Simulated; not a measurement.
**PbS (Cmcm): single point from a Python script**

A script is to give a single point; the system is PbS (Cmcm).

Program: an electronic-structure code through its Python package. Level of theory: DFT r2SCAN, plane waves, PAW. These are calculated values, not measurements.

### 1 The structure

It takes space group Cmcm (No. 63, orthorhombic). The conventional cell has a = 4.160 Å, b = 11.983 Å, c = 4.279 Å, α = 90.00°, β = 90.00°, γ = 90.00°. Pb (site symmetry m2m) has 5 S at 2.69 to 2.99 Å as nearest neighbours. Around S (site symmetry m2m) lie 5 Pb at 2.69 to 2.99 Å.

The script holds or builds the structure itself.

### 2 Script

Contents of scf.py:

```python
import dft as az
import numpy as np
from pymatgen.analysis.ewald import EwaldSummation
from pymatgen.core import Structure
from pymatgen.symmetry.analyzer import SpacegroupAnalyzer


def main() -> None:
    crystal = (
        az.Lattice.from_parameters(4.159905, 11.982594, 4.279321, alpha=90, beta=90, gamma=90)
        .space_group(63, hermann_mauguin="Cmcm")
        .atom("Pb", (0.5, 0.630563, 0.75))
        .atom("S", (0.5, 0.854797, 0.75))
        .primitive()
    )

    job = (
        crystal.calculation()
        .kpoints(mesh=(5, 5, 5), center="monkhorst-pack")
        .occupations(az.OccupationsMethod.FERMI_DIRAC, width=0.05)
        .functional(az.Functional.R2SCAN)
        .mixing("broyden", beta=0.2)
        .basis(28 * az.Ha)
        .accuracy("high")
        .band_table()
        .bader_charges()
    )
    def show(event):
        row = event["data"]
        if event["event"] == "scf_iter" and row.get("harris_foulkes_ev") is not None:
            print(f"  iteration {row['iter']:3d}  Harris-Foulkes {row['harris_foulkes_ev']:.5f} eV  residual {row['dr2_ev']:.2e}")


    res = job.session().plan().execute(on_event=show)
    report = res.report

    n_atoms = len(report["lattice"]["sites"])
    print("F =", round(report["free_energy_ev"], 4), "eV for", n_atoms, "atoms")
    print("E(sigma -> 0) =", round(report["energy_sigma0_ev"], 4), "eV, TS =", round(report["entropy_ts_ev"], 5), "eV")
    print("closed by", report["closed_by"], "after", report["n_iterations"], "iterations")

    table = np.array(report["eigenvalues_ev"]) - report["fermi_energy_ev"]
    filling = np.array(report["occupations"])
    weights = np.tile(report["kweights"], len(table) // len(report["kweights"]))
    print("band   lowest  highest (eV from E_F)  electrons")
    for band in range(table.shape[1]):
        if table[:, band].max() > -12:
            print(f"{band + 1:4d} {table[:, band].min():8.3f} {table[:, band].max():8.3f} {weights @ filling[:, band]:18.4f}")
    print("electrons counted from the table:", round(float(weights @ filling.sum(axis=1)), 5))

    final = Structure(res.lattice.cell_ang, [s.symbol for s in res.lattice.sites], [s.position_frac for s in res.lattice.sites])
    charges = [a.partial_charge_e for a in res.bader_charges().atoms]
    shift = sum(charges) / len(charges)
    ionic = final.copy()
    ionic.add_oxidation_state_by_site([q - shift for q in charges])
    print("Bader charges", [round(q, 3) for q in charges])
    print(f"point-charge energy {EwaldSummation(ionic).total_energy / len(ionic):.3f} eV/atom")

    analyser = SpacegroupAnalyzer(final, symprec=0.01)
    standard = analyser.get_conventional_standard_structure()
    print(analyser.get_crystal_system(), analyser.get_space_group_symbol(), len(standard), "atoms in the conventional cell")
    print("a b c (A):", [round(x, 4) for x in standard.lattice.abc], " angles:", [round(x, 2) for x in standard.lattice.angles])
    print(f"mass density {float(final.density):.3f} g/cm^3")

    gap = None if "band_edges_ev" not in report else report["band_edges_ev"][1] - report["band_edges_ev"][0]
    print("gap on the k mesh:", "withheld (metal, or smearing too wide to tell)" if gap is None else f"{gap:.3f} eV")
    print("lowest empty less highest filled band, by band count:", round(report["gap_by_band_count_ev"], 3), "eV")

    problems = list(report["published_state_doubts"])
    if not report["converged"] or report.get("closed_by") != "deck_thresholds":
        problems.append("loop closed by " + str(report.get("closed_by")))
    print("accepted" if not problems else f"check before use: {problems}")


if __name__ == "__main__":
    main()
```

### 3 Running it

On the command line:

```console
python scf.py
```

Output:

```text
  iteration   1  Harris-Foulkes -25655.90493 eV  residual 2.60e-02
  iteration   2  Harris-Foulkes -25655.92301 eV  residual 1.69e-02
  iteration   3  Harris-Foulkes -25655.92051 eV  residual 5.89e-03
  iteration   4  Harris-Foulkes -25655.92014 eV  residual 6.86e-04
  iteration   5  Harris-Foulkes -25655.92018 eV  residual 2.74e-04
  iteration   6  Harris-Foulkes -25655.92024 eV  residual 8.74e-06
  iteration   7  Harris-Foulkes -25655.92026 eV  residual 5.40e-06
  iteration   8  Harris-Foulkes -25655.92026 eV  residual 6.09e-07
  iteration   9  Harris-Foulkes -25655.92026 eV  residual 2.64e-07
  iteration  10  Harris-Foulkes -25655.92026 eV  residual 1.40e-08
F = -25655.9203 eV for 4 atoms
E(sigma -> 0) = -25655.9203 eV, TS = 0.0 eV
closed by deck_thresholds after 10 iterations
band   lowest  highest (eV from E_F)  electrons
  13   -9.322   -7.705             2.0000
  14   -8.590   -6.439             2.0000
  15   -5.131   -2.629             2.0000
  16   -4.595   -2.461             2.0000
  17   -3.847   -2.094             2.0000
  18   -3.433   -1.868             2.0000
  19   -2.963   -1.286             2.0000
  20   -2.373   -0.772             2.0000
  21    0.738    4.273             0.0000
  22    1.695    4.303             0.0000
  23    1.697    4.628             0.0000
  24    2.203    5.214             0.0000
electrons counted from the table: 40.0
Bader charges [1.028, 1.028, -1.028, -1.028]
point-charge energy -4.370 eV/atom
orthorhombic Cmcm 8 atoms in the conventional cell
a b c (A): [4.1599, 11.9826, 4.2793]  angles: [90.0, 90.0, 90.0]
mass density 7.450 g/cm^3
gap on the k mesh: withheld (metal, or smearing too wide to tell)
lowest empty less highest filled band, by band count: 1.51 eV
accepted
```

It took 29 s on 1 thread of AMD EPYC 9R45 (Zen 5), shared host; peak memory 1.3 GiB.

### 4 What the engine kept of the run

From the engine's report, whether the script printed it or not:

| item | value |
| --- | --- |
| SCF cycles in all | 10 |
| k-points solved | 27 |
| plane waves | 5093 |
| bands | 24 |
| valence electrons | 40 |
| free energy (eV) | -25655.92026 |
| Fermi level (eV) | 8.104 |
| lowest empty less highest filled level on the mesh, by band count (eV) | 1.510 |

### 5 The same input on the command line

The engine's input of that run, saved to a file, gives the whole log.

Contents of input.yaml:

```yaml
crystal:
  lattice: { a: 4.159905, b: 11.982594, c: 4.279321, alpha: 90.0, beta: 90.0, gamma: 90.0 }
  space_group: 63
  setting: { hermann_mauguin: Cmcm }
  atoms:
    - { symbol: Pb, position: [0.5, 0.630563, 0.75] }
    - { symbol: S, position: [0.5, 0.854797, 0.75] }
  reduce_to_primitive: true
accuracy: high
basis:
  ecutwfc: 761.9188148877
kpoints:
  mp_grid: { grid: [5, 5, 5], shift: [0.0, 0.0, 0.0] }
hamiltonian:
  xc: r2scan
scf:
  mixing: { algorithm: broyden, beta: 0.2 }
  occupations: { method: fermi_dirac, width: 0.05 }
output:
  bader: true
  eigenvalues: true
```

On the command line:

```console
dft run input.yaml --threads 1 --pin off --max-ram 3072MiB --backend cpu --events-out ev --progress --plain --runs-dir out
```

Output, shortened:

```text
Warning: RAYON_NUM_THREADS=1 ignored (pool sized by the plan → 1); use --threads N
crystal.space_group: 63 is read as Cmcm: the typed cell holds Pb4S4 (Pb 4c, S 4c). Least distances (Å): Pb–Pb 3.791, Pb–S 2.687, S–S 3.900
[...]
Pseudopotentials: kind: paw
Pseudopotential: Pb, paw, valence charge 14, recommended cutoff 500 eV (meta_gga), Pb.paw
Pseudopotential: S, paw, valence charge 6, recommended cutoff 500 eV (meta_gga), S.paw
Functional definition: r2SCAN
[...]
Crystal: 4 atoms, lattice volume = 106.654 Å³
Basis set: ecut = 761.9188148877 eV, 5093 PW (Γ), exchange–correlation on 288×288×180 points (64 copies of the dense FFT grid, shifted against one another)
Bands: 24, of which v1, the nominal top of the filled ones, is band 20 counted from 1 (19 counted from 0)
Symmetry: 8 space group operations
Space group: Cmcm (ITA 63), of the structure as read, at distance tolerance 4.7e-5 Å
k-points: 27 of 125
[...]
SCF iter   1: F=—  HF=-25655.904928 eV  |F-HF|=—  |Δ(HF+E_count)|=         —  Δρ=6.19e-3  dr2=2.60e-2  dr2_τ=9.76e-3  ethr=1.77e-3  ⟨swp⟩=7.1  Hψ=3368  notcnv=0
[...]
SCF iter  10: F=-25655.920264 eV  HF=-25655.920264 eV  |F-HF|=3.67e-9  |Δ(HF+E_count)|=   1.73e-7  Δρ=3.92e-6  dr2=1.40e-8  dr2_τ=5.48e-10  ethr=2.50e-10  ⟨swp⟩=1.3  Hψ=1799  notcnv=0
[...]
SCF converged after 10 iterations
Stability not checked: this state was not tested for a lower state beside it, because the mixer in use, unlike msr1, does not test its closes by its own steps (another_mixer; see scf.mixing.algorithm and scf.lower_state_search)
Free energy (F): -25655.920264 eV
[...]
E sigma→0 (E₀):  -25655.920264 eV
Entropy (-TS):   -0.000000 eV (-0.000 meV/atom)
Fermi energy:    8.104033 eV
[...]
--- Band table (eV; the first three rows and the last of 27) ---
[... band rows left out ...]
[...]
--- Bader charges: 4 sites ---
  site symbol  charge [e]  shift [e]
     0     Pb      1.0279     0.0001
     1     Pb      1.0279     0.0001
     2      S     -1.0279     0.0001
     3      S     -1.0279     0.0001
  estimated error of the sums over rays = 2.4e-4 e
```

Run time: 29 s. Hardware: 1 thread of AMD EPYC 9R45 (Zen 5), shared host; peak memory 1.2 GiB.

Script and command line differ by 0.000 meV in the energy.

### 6 Results

| quantity | value |
| --- | --- |
| free energy | -25655.9203 eV (-6413.9801 eV/atom) |
| Bader charges | Pb +1.03, S -1.03 e |

In words: By Bader's charges (1.0 e at most) the bonding is polar. Reading the output:
- Along an axis with an odd division the mesh misses the point at one half; a gap read on a finite mesh is an upper bound on this functional's gap.
- Spin-orbit coupling, left out here, can change this gap by several tenths of an eV, and inverted bands can meet off the mesh.
- The computed bands are complete only to about 2.2 eV above the Fermi level.
- In a crystal with a gap the Fermi level's place inside it depends on smearing and mesh.
- The structure comes from a database of computed cells and needn't be a stable or known phase.
